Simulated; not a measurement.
# AgF3H6NPSi2: single points with varied inputs, part 2 of 2

Gaussian basis; the settings change from run to run. Earlier steps stand in the parts before.

## (8) PBE-QIDH/def2-SVPD

Input file in.yaml:

```yaml
crystal:
  periodic: [false, false, false]
  atoms:
    - {symbol: F, position_ang: [-4.032371, 0.985612, 1.020466]}
    - {symbol: P, position_ang: [-2.620228, 1.528482, 1.341777]}
    - {symbol: F, position_ang: [-2.715860, 1.591175, 2.884107]}
    - {symbol: F, position_ang: [-2.828905, 3.022505, 1.003172]}
    - {symbol: Ag, position_ang: [-0.836279, 0.486420, 0.422855]}
    - {symbol: N, position_ang: [0.757830, -0.449689, -0.402899]}
    - {symbol: Si, position_ang: [1.758742, 0.461154, -1.445705]}
    - {symbol: Si, position_ang: [1.018443, -2.083585, 0.023135]}
    - {symbol: H, position_ang: [1.182837, 1.825759, -1.643097]}
    - {symbol: H, position_ang: [1.900863, -0.160785, -2.797305]}
    - {symbol: H, position_ang: [3.144736, 0.645842, -0.916794]}
    - {symbol: H, position_ang: [-0.097255, -2.568026, 0.891358]}
    - {symbol: H, position_ang: [2.286869, -2.297728, 0.784651]}
    - {symbol: H, position_ang: [1.080576, -2.987136, -1.165732]}
basis:
  gaussian: {orbitals: def2-SVPD}
hamiltonian: {xc: {name: PBE-QIDH}}
output: {forces: true}
```

On the command line:

```bash
$ dft run in.yaml --threads 4 --pin off --events-out ev --progress --plain --max-ram 66560MiB --backend cpu
```

Standard output, cut to the lines that bear on the results:

```text
Functional definition: PBE-QIDH
  name "PBE-QIDH"
  cite "Brémond, Sancho-García, Pérez-Jiménez & Adamo, J. Chem. Phys. 141, 031101 (2014) doi:10.1063/1.4890314"
  cite "Perdew, Burke & Ernzerhof, Phys. Rev. Lett. 77, 3865 (1996) doi:10.1103/PhysRevLett.77.3865"
[...]
2340 factors; integrals over basis functions are off by at most 8.7e-4 eV
[...]
mean field -38719.75758524 eV, -1422.9248460632 hartree, gradient 2.1e-6 eV, S^2 0.000000; 0 other end points of the search recorded, 0 dependent functions left out
19 core orbitals not correlated, not the lowest: weight in the atoms' cores, before any rotation towards them, 1.000 or more for the frozen orbitals, at most 0.000 for the correlated occupied ones
reference -38719.75760870 eV, -1422.9248469256 hartree; 32, 32 occupied and 192, 192 virtual orbitals, 2340 factors
second order -45.75015385 eV of doubles, -0.00000000 eV of singles
[...]
Atom 4 at    -0.836279     0.486420     0.422855 Å, force     0.161645    -0.099283    -0.080317 eV/Å
Atom 5 at     0.757830    -0.449689    -0.402899 Å, force    -0.351000     0.202537     0.171734 eV/Å
Atom 6 at     1.758742     0.461154    -1.445705 Å, force     0.284160     0.253034    -0.295558 eV/Å
Atom 7 at     1.018443    -2.083585     0.023135 Å, force     0.074285    -0.459946     0.117592 eV/Å
Atom 8 at     1.182837     1.825759    -1.643097 Å, force     0.006940    -0.007871    -0.001152 eV/Å
Atom 9 at     1.900863    -0.160785    -2.797305 Å, force     0.003362     0.014874     0.014608 eV/Å
Atom 10 at     3.144736     0.645842    -0.916794 Å, force    -0.015853     0.003327    -0.012691 eV/Å
Atom 11 at    -0.097255    -2.568026     0.891358 Å, force     0.010177    -0.002005    -0.005557 eV/Å
Atom 12 at     2.286869    -2.297728     0.784651 Å, force    -0.017607    -0.005098    -0.007827 eV/Å
Atom 13 at     1.080576    -2.987136    -1.165732 Å, force     0.000445     0.004238     0.020052 eV/Å
Dipole moment:    -0.902542     0.526375     0.460536 e Å
```

Run time: 30 s. Hardware: 4 threads of AMD EPYC 7R13, shared host; peak memory 1.2 GiB.

Largest force 1.572 eV/Å, dipole 5.48 D.

## (9) B97M-V/ANO-RCC-VTZP

Edit in.yaml of step 8 so:

```diff
@@ -18,4 +18,4 @@
 basis:
-  gaussian: {orbitals: def2-SVPD}
-hamiltonian: {xc: {name: PBE-QIDH}}
+  gaussian: {orbitals: ANO-RCC-VTZP}
+hamiltonian: {xc: {name: B97M-V}}
 output: {forces: true}
```

On the command line:

```bash
$ dft run in.yaml --threads 4 --pin off --events-out ev --progress --plain --max-ram 66560MiB --backend cuda --devices 0, --max-vram 37GiB
```

Standard output, cut to the lines that bear on the results:

```text
Functional definition: B97M-V
  name "B97M-V"
  cite "Mardirossian & Head-Gordon, J. Chem. Phys. 142, 074111 (2015) doi:10.1063/1.4907719"
  cite "Becke, J. Chem. Phys. 107, 8554 (1997) doi:10.1063/1.475007"
  cite "Vydrov & Van Voorhis, J. Chem. Phys. 133, 244103 (2010) doi:10.1063/1.3521275"
  # Of w^i u^j: cxij and so on, Table III.
[...]
  gx(w, u) = cx00 + cx01*u + cx02*u^2 + (cx10 + cx11*u)*w
  gss(w, u) = css00 + css02*u^2 + css10*w + (css32*w^3 + css42*w^4)*u^2
  gos(w, u) = cos00 + cos01*u + cos03*u^3 + cos10*w + cos32*w^3*u^2
[...]
      + integral(e_c_pw_mod_opposite_spin*gos(b97_w_opposite, b97_u_opposite)) + vv10(b, c)
2855 factors; their error is unknown
[...]
mean field -179457.87602379 eV, -6594.9553029571 hartree, gradient 3.9e-5 eV, S^2 0.000000; 0 other end points of the search recorded, 0 dependent functions left out
[...]
Atom 4 at    -0.836279     0.486420     0.422855 Å, force    -0.014045     0.010640     0.007974 eV/Å
Atom 5 at     0.757830    -0.449689    -0.402899 Å, force     0.250681    -0.146646    -0.127726 eV/Å
Atom 6 at     1.758742     0.461154    -1.445705 Å, force     0.000975    -0.044190     0.013275 eV/Å
Atom 7 at     1.018443    -2.083585     0.023135 Å, force     0.019605     0.030953    -0.028026 eV/Å
Atom 8 at     1.182837     1.825759    -1.643097 Å, force     0.008968    -0.060052     0.021135 eV/Å
Atom 9 at     1.900863    -0.160785    -2.797305 Å, force    -0.002476     0.028096     0.045756 eV/Å
Atom 10 at     3.144736     0.645842    -0.916794 Å, force    -0.047380    -0.000572    -0.023266 eV/Å
Atom 11 at    -0.097255    -2.568026     0.891358 Å, force     0.038804     0.036530    -0.035670 eV/Å
Atom 12 at     2.286869    -2.297728     0.784651 Å, force    -0.046385     0.000911    -0.023991 eV/Å
Atom 13 at     1.080576    -2.987136    -1.165732 Å, force    -0.002990     0.026591     0.045922 eV/Å
Dipole moment:    -0.879365     0.511410     0.446991 e Å
```

Wall time 17 s (1 × H100 (card shared with other runs) with 4 threads of AMD EPYC 7R13, shared host); peak host memory 1.3 GiB.

Largest force 0.317 eV/Å, dipole 5.34 D.

## (10) The runs in one table

```
               level  charge  multiplicity               geometry  functions  energy (eV)     time
 PBEsol/ANO-RCC-VTZP       1             2                relaxed        374  -179307.792     14 s
    B97/ANO-RCC-VTZP       0             1                relaxed        374  -179484.704     13 s
revPBE0/ANO-RCC-VTZP       0             1                 shaken        374  -179463.845     14 s
rPW86-PBE/def2-mTZVP       0             1                 shaken        193   -38827.518     21 s
 PBE0-DH/def2-mTZVPP       0             1  relaxed, point charge        240   -38822.641     26 s
   RPBE/ANO-RCC-VTZP       1             2                 shaken        374  -179478.356  2.1 min
  PBE-QIDH/def2-SVPD       0             1                relaxed        243   -38735.008     30 s
 B97M-V/ANO-RCC-VTZP       0             1                relaxed        374  -179457.876     17 s
```

## (11) Summary of results

What follows sums up all 2 parts.

| quantity | value |
| --- | --- |
| runs | 8 |
| quickest | B97/ANO-RCC-VTZP, 13 s |
| slowest | RPBE/ANO-RCC-VTZP, 2.1 min |
| spread of total energies, same state and geometry | 140749.7 eV |
| dipole, same state and geometry | 5.16 to 5.48 D |

What this shows: RPBE/ANO-RCC-VTZP took 10 times as long as B97/ANO-RCC-VTZP. The jobs differ in tasks and options as well as level. Total energies at one charge and spin differ by 140750 eV between levels, so only differences within one level mean anything. Some of these runs are scalar-relativistic and others not, which shifts the totals of all-electron atoms past neon by eV; core potentials, where a basis has them, take the core out of the total altogether. At the PBE0-D4/def2-TZVP geometry and in the same state, runs without warnings or point charges leave forces up to 1.57 eV/Å (PBE-QIDH/def2-SVPD), against 32.1 eV/Å where the atoms were moved. At that geometry and state the dipole changes by 6 % between the lowest and highest value.
